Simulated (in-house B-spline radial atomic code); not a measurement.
# Ho⁴⁸⁺: excited configurations

Aim: the energies of several excited configurations of Ho⁴⁸⁺ above a reference configuration, each from its own self-consistent run.

Program: in-house B-spline radial atomic code version 1. Level of theory: Dirac-Hartree-Fock, average of configuration, Fermi nucleus, basis-set limit. These are calculated values, not measurements, unless marked.

## (1) Starting point

```
element       : holmium (Z = 67)
charge        : +48
electrons     : 19
configuration : [Ar] 3d1
Hamiltonian   : Dirac-Coulomb
nucleus       : Fermi, rms radius 5.202 fm
```

The outer shells:

[Ar] 3d1
```
[Ar] core
3d [↑ ][  ][  ][  ][  ]
```

The boxes draw the filling by Hund's rule, which heavy ions in jj coupling don't follow; these runs average over all states of the configuration.

The run's settings:

```ini
Z = 67
electrons = 19.0
configuration = [Ar] 3d1
hamiltonian = dirac
method = hf
spin_polarised = False
nucleus = fermi
rms_radius = 5.2022
mass_number = 165
atomic_mass = 164.930329116
speed_of_light = 137.035999084
```

This reference run was done before. Its total energy is -10517.771038 hartree, and its levels are (the highest eight at most):

```
orbital  occupation  energy (eV)  <r> (bohr)
  2s1/2           2     -12497.1     0.08663
  2p1/2           2     -12042.7     0.07221
  2p3/2           4     -11169.4     0.07911
  3s1/2           2     -4765.77      0.2141
  3p1/2           2     -4578.37      0.2028
  3p3/2           4     -4361.70      0.2136
  3d3/2         0.4     -4134.93      0.1842
  3d5/2         0.6     -4085.36      0.1875
```

## (2) Configuration [Ne] 3s2 3p5 3d1 6p1

Changes to the settings of step 1:

```diff
@@ -2,3 +2,3 @@
 electrons = 19.0
-configuration = [Ar] 3d1
+configuration = [Ne] 3s2 3p5 3d1 6p1
 hamiltonian = dirac
```

The program writes no log. Results of the run, from its result record (rounded, main fields):

```text
{
  "status": "converged",
  "scf [iteration, energy, orbital gradient]": [
    [1, -10343.5435337, 11.6],
    [2, -10391.0936082, 0.557],
    [3, -10391.239267, 0.262],
    [4, -10391.2713144, 0.123],
    [5, -10391.2803178, 0.00789],
    [6, -10391.280353, 3.17e-05],
    [7, -10391.280353, 3.01e-07]
  ],
  "energy [hartree]": {"total": -10391.280353, "kinetic": 11615.1132566, "nuclear": -23196.4671949, "coulomb": 1340.65956522, "exact_exchange": -150.585979864},
  "breit [hartree]": {"gaunt": 11.89865, "retardation": -1.15829, "frequency_dependence": -0.1926425},
  "qed [hartree]": {"self_energy": 9.593141, "uehling": -1.623841, "wichmann_kroll": 0.05523169},
  "recoil [hartree]": 0.02490254,
  "total_with_corrections [hartree]": -10372.6832005,
  "orbitals [hartree, bohr; first row names the columns]": [
    ["name", "occ", "eps", "<r>"],
    ["1s1/2", 2.0, -2175.1584, 0.020732],
    ["2s1/2", 2.0, -463.14251, 0.086548],
    ["2p1/2", 2.0, -446.54767, 0.07221],
    ["2p3/2", 4.0, -414.3869, 0.079104],
    ["3s1/2", 2.0, -177.58453, 0.21326],
    ["3p1/2", 1.6667, -171.07972, 0.20177],
    ["3p3/2", 3.3333, -163.04353, 0.21235],
    ["3d3/2", 0.4, -154.88098, 0.18305],
    ["3d5/2", 0.6, -153.03878, 0.18632],
    ["6p1/2", 0.33333, -36.943626, 0.97542],
    ["6p3/2", 0.66667, -36.137206, 0.99768]
  ],
  "sum_r [bohr^k]": {"-1": 346.2317, "1": 3.32132, "2": 1.557323},
  "energy_minus_base [hartree]": 126.490685,
  "energy_minus_base_with_corrections [hartree]": 126.317518
}
```

Wall time 0.45 s (1 thread, shared host).

energy_minus_base is the energy less that of the reference run.

Radial density 4πr²n(r) and radial functions P(r) = rR(r):

```
r (bohr)      4πr²n    3p3/2   3d5/2    6p3/2
 0.00179      12.59   0.0136  0.0001   0.0045
 0.00267      22.48   0.0286  0.0003   0.0095
 0.00398      37.86   0.0593  0.0010   0.0197
 0.00593      58.51   0.1202  0.0030   0.0400
 0.00884      79.92   0.2362  0.0091   0.0784
  0.0132      91.98   0.4422  0.0272   0.1463
  0.0196      87.47   0.7610  0.0765   0.2497
  0.0292      80.43   1.1662  0.2035   0.3754
  0.0435      96.72   1.4561  0.4929   0.4449
  0.0649      109.6   1.1885  1.0456   0.2961
  0.0966      69.69  -0.0383  1.8186  -0.1724
   0.144      45.52  -1.7652  2.3921  -0.5838
   0.214      45.88  -2.3859  2.0917  -0.0819
   0.319      13.23  -1.3269  1.0022   0.7379
   0.476     0.6364  -0.2619  0.1951  -0.3845
   0.709     0.1755  -0.0124  0.0100  -0.4580
    1.06      1.759   0.0000  0.0001   1.3201
    1.57     0.1664   0.0000  0.0000   0.4233
    2.34  8.136e-05   0.0000  0.0000   0.0097
    3.49  6.424e-11   0.0000  0.0000   0.0000
```

Clear maxima of the radial density (full grid of the record): 0.013, 0.065, 0.18, 0.58, 1.1 bohr.

X-ray form factor of the spherical density:

```
sinθ/λ (1/Å)  f (electrons)
           0         19.000
         0.1         18.888
         0.2         18.580
         0.3         18.151
         0.4         17.684
         0.6         16.834
         0.8         16.063
           1         15.153
         1.4         12.967
         1.8         10.935
         2.5          8.126
           4          5.375
           6          3.404
```

## (3) [Ar] 7g1

Changes to the settings of step 2:

```diff
@@ -2,3 +2,3 @@
 electrons = 19.0
-configuration = [Ne] 3s2 3p5 3d1 6p1
+configuration = [Ar] 7g1
 hamiltonian = dirac
```

Main fields:

```text
{
  "status": "converged",
  "scf [iteration, energy, orbital gradient]": [
    [1, -10345.6283084, 10.4],
    [2, -10391.4939326, 0.405],
    [3, -10391.5827318, 0.193],
    [4, -10391.6027751, 0.0921],
    [5, -10391.6086233, 0.00425],
    [6, -10391.6086371, 2.24e-05],
    [7, -10391.6086371, 3.32e-07]
  ],
  "energy [hartree]": {"total": -10391.6086371, "kinetic": 11623.4771031, "nuclear": -23194.7616189, "coulomb": 1334.74499625, "exact_exchange": -155.069117562},
  "breit [hartree]": {"gaunt": 12.00531, "retardation": -1.169327, "frequency_dependence": -0.1978535},
  "qed [hartree]": {"self_energy": 9.605661, "uehling": -1.624426, "wichmann_kroll": 0.05525692},
  "recoil [hartree]": 0.02501651,
  "total_with_corrections [hartree]": -10372.9089974,
  "orbitals [hartree, bohr; first row names the columns]": [
    ["name", "occ", "eps", "<r>"],
    ["1s1/2", 2.0, -2175.4107, 0.020735],
    ["2s1/2", 2.0, -463.91447, 0.086548],
    ["2p1/2", 2.0, -447.29488, 0.072136],
    ["2p3/2", 4.0, -415.15358, 0.079008],
    ["3s1/2", 2.0, -178.3198, 0.21298],
    ["3p1/2", 2.0, -171.51269, 0.20165],
    ["3p3/2", 4.0, -163.44364, 0.21223],
    ["7g7/2", 0.44444, -24.651932, 1.2845],
    ["7g9/2", 0.55556, -24.628339, 1.2861]
  ],
  "sum_r [bohr^k]": {"-1": 346.2063, "1": 3.638425, "2": 2.337577},
  "energy_minus_base [hartree]": 126.162401,
  "energy_minus_base_with_corrections [hartree]": 126.091721
}
```

It took 0.42 s on 1 thread, shared host.

## (4) Run with [Ar] 6g1

Changes to the settings of step 3:

```diff
@@ -2,3 +2,3 @@
 electrons = 19.0
-configuration = [Ar] 7g1
+configuration = [Ar] 6g1
 hamiltonian = dirac
```

Main fields:

```text
{
  "status": "converged",
  "scf [iteration, energy, orbital gradient]": [
    [1, -10354.5423019, 10.4],
    [2, -10400.3910678, 0.405],
    [3, -10400.480128, 0.193],
    [4, -10400.5002261, 0.0921],
    [5, -10400.5060888, 0.00425],
    [6, -10400.5061027, 2.21e-05],
    [7, -10400.5061027, 3.35e-07]
  ],
  "energy [hartree]": {"total": -10400.5061027, "kinetic": 11632.3992896, "nuclear": -23219.1178577, "coulomb": 1341.29273673, "exact_exchange": -155.080271331},
  "breit [hartree]": {"gaunt": 12.00537, "retardation": -1.169352, "frequency_dependence": -0.1978485},
  "qed [hartree]": {"self_energy": 9.605624, "uehling": -1.624422, "wichmann_kroll": 0.05525676},
  "recoil [hartree]": 0.02504636,
  "total_with_corrections [hartree]": -10381.8064301,
  "orbitals [hartree, bohr; first row names the columns]": [
    ["name", "occ", "eps", "<r>"],
    ["1s1/2", 2.0, -2175.0468, 0.020735],
    ["2s1/2", 2.0, -463.54981, 0.086548],
    ["2p1/2", 2.0, -446.93036, 0.072136],
    ["2p3/2", 4.0, -414.78898, 0.079008],
    ["3s1/2", 2.0, -177.95822, 0.213],
    ["3p1/2", 2.0, -171.15065, 0.20166],
    ["3p3/2", 4.0, -163.08242, 0.21225],
    ["6g7/2", 0.44444, -33.556878, 0.88879],
    ["6g9/2", 0.55556, -33.519875, 0.89019]
  ],
  "sum_r [bohr^k]": {"-1": 346.5698, "1": 3.242731, "2": 1.359727},
  "energy_minus_base [hartree]": 117.264935,
  "energy_minus_base_with_corrections [hartree]": 117.194288
}
```

Wall time 0.33 s (1 thread, shared host).

## (5) [Ne] 3s2 3p5 3d1 6s1

Changes to the settings of step 4:

```diff
@@ -2,3 +2,3 @@
 electrons = 19.0
-configuration = [Ar] 6g1
+configuration = [Ne] 3s2 3p5 3d1 6s1
 hamiltonian = dirac
```

Main fields:

```text
{
  "status": "converged",
  "scf [iteration, energy, orbital gradient]": [
    [1, -10344.7734188, 11.6],
    [2, -10392.3794209, 0.548],
    [3, -10392.5225662, 0.257],
    [4, -10392.5540851, 0.121],
    [5, -10392.5629527, 0.00775],
    [6, -10392.5629866, 2.66e-05],
    [7, -10392.5629866, 2.42e-07]
  ],
  "energy [hartree]": {"total": -10392.5629866, "kinetic": 11617.8022195, "nuclear": -23200.3882886, "coulomb": 1340.63538422, "exact_exchange": -150.61230169},
  "breit [hartree]": {"gaunt": 11.89267, "retardation": -1.156411, "frequency_dependence": -0.1918839},
  "qed [hartree]": {"self_energy": 9.605846, "uehling": -1.626029, "wichmann_kroll": 0.05530369},
  "recoil [hartree]": 0.02493902,
  "total_with_corrections [hartree]": -10373.9585567,
  "orbitals [hartree, bohr; first row names the columns]": [
    ["name", "occ", "eps", "<r>"],
    ["1s1/2", 2.0, -2175.1753, 0.020732],
    ["2s1/2", 2.0, -463.15645, 0.086544],
    ["2p1/2", 2.0, -446.55218, 0.072209],
    ["2p3/2", 4.0, -414.39033, 0.079103],
    ["3s1/2", 2.0, -177.58957, 0.21324],
    ["3p1/2", 1.6667, -171.0723, 0.20177],
    ["3p3/2", 3.3333, -163.03569, 0.21236],
    ["3d3/2", 0.4, -154.87563, 0.18305],
    ["3d5/2", 0.6, -153.03325, 0.18631],
    ["6s1/2", 1.0, -37.688611, 0.97578]
  ],
  "sum_r [bohr^k]": {"-1": 346.2903, "1": 3.306783, "2": 1.521634},
  "energy_minus_base [hartree]": 125.208051,
  "energy_minus_base_with_corrections [hartree]": 125.042161
}
```

Run time: 0.37 s. Hardware: 1 thread, shared host.

## (6) Configuration [Ne] 3s2 3p5 3d1 4p1

Changes to the settings of step 5:

```diff
@@ -2,3 +2,3 @@
 electrons = 19.0
-configuration = [Ne] 3s2 3p5 3d1 6s1
+configuration = [Ne] 3s2 3p5 3d1 4p1
 hamiltonian = dirac
```

Main fields:

```text
{
  "status": "converged",
  "scf [iteration, energy, orbital gradient]": [
    [1, -10393.740777, 11.7],
    [2, -10440.6613078, 0.595],
    [3, -10440.8424047, 0.277],
    [4, -10440.881572, 0.129],
    [5, -10440.8923235, 0.00908],
    [6, -10440.8923772, 3.99e-05],
    [7, -10440.8923772, 5.41e-07]
  ],
  "energy [hartree]": {"total": -10440.8923772, "kinetic": 11667.7576111, "nuclear": -23326.8700631, "coulomb": 1369.37025013, "exact_exchange": -151.150175283},
  "breit [hartree]": {"gaunt": 11.96025, "retardation": -1.169324, "frequency_dependence": -0.1941382},
  "qed [hartree]": {"self_energy": 9.595575, "uehling": -1.62377, "wichmann_kroll": 0.05523097},
  "recoil [hartree]": 0.02494705,
  "total_with_corrections [hartree]": -10422.2436097,
  "orbitals [hartree, bohr; first row names the columns]": [
    ["name", "occ", "eps", "<r>"],
    ["1s1/2", 2.0, -2173.2643, 0.020733],
    ["2s1/2", 2.0, -461.48289, 0.086571],
    ["2p1/2", 2.0, -444.85337, 0.072228],
    ["2p3/2", 4.0, -412.7133, 0.079126],
    ["3s1/2", 2.0, -176.22001, 0.21349],
    ["3p1/2", 1.6667, -169.70621, 0.20197],
    ["3p3/2", 3.3333, -161.68977, 0.21259],
    ["3d3/2", 0.4, -153.44834, 0.18331],
    ["3d5/2", 0.6, -151.61269, 0.18658],
    ["4p1/2", 0.33333, -87.987164, 0.39961],
    ["4p3/2", 0.66667, -85.038674, 0.41433]
  ],
  "sum_r [bohr^k]": {"-1": 348.178, "1": 2.742484, "2": 0.648702},
  "energy_minus_base [hartree]": 76.8786609,
  "energy_minus_base_with_corrections [hartree]": 76.7571085
}
```

Run time: 0.38 s. Hardware: 1 thread, shared host.

## (7) The excitation energies

| net move | configuration | energy above the reference (eV) | with Breit, QED, recoil (eV) | largest <r> (bohr) |
| --- | --- | --- | --- | --- |
| 3p → 4p | [Ne] 3s2 3p5 3d1 4p1 | 2091.97 | 2088.67 | 0.414 |
| 3d → 6g | [Ar] 6g1 | 3190.94 | 3189.02 | 0.890 |
| 3p → 6s | [Ne] 3s2 3p5 3d1 6s1 | 3407.08 | 3402.57 | 0.976 |
| 3d → 7g | [Ar] 7g1 | 3433.05 | 3431.13 | 1.29 |
| 3p → 6p | [Ne] 3s2 3p5 3d1 6p1 | 3441.99 | 3437.27 | 0.998 |

Quantum defects of the promoted electron, δ = n − ζ/√(−2ε) with ζ = 49 and ε its orbital energy in hartree:

| promotion | δ |
| --- | --- |
| 3p → 4p | 0.264 |
| 3d → 6g | 0.017 |
| 3p → 6s | 0.356 |
| 3d → 7g | 0.020 |
| 3p → 6p | 0.258 |

**Reading.** The energies run from 2091.97 eV (3p → 4p) to 3441.99 eV (3p → 6p). Two partly filled shells share a symmetry and can mix in the average, which may lower the energy, for: 3p → 4p; 3p → 6p. These are averages over configurations, without correlation, not spectroscopic levels.
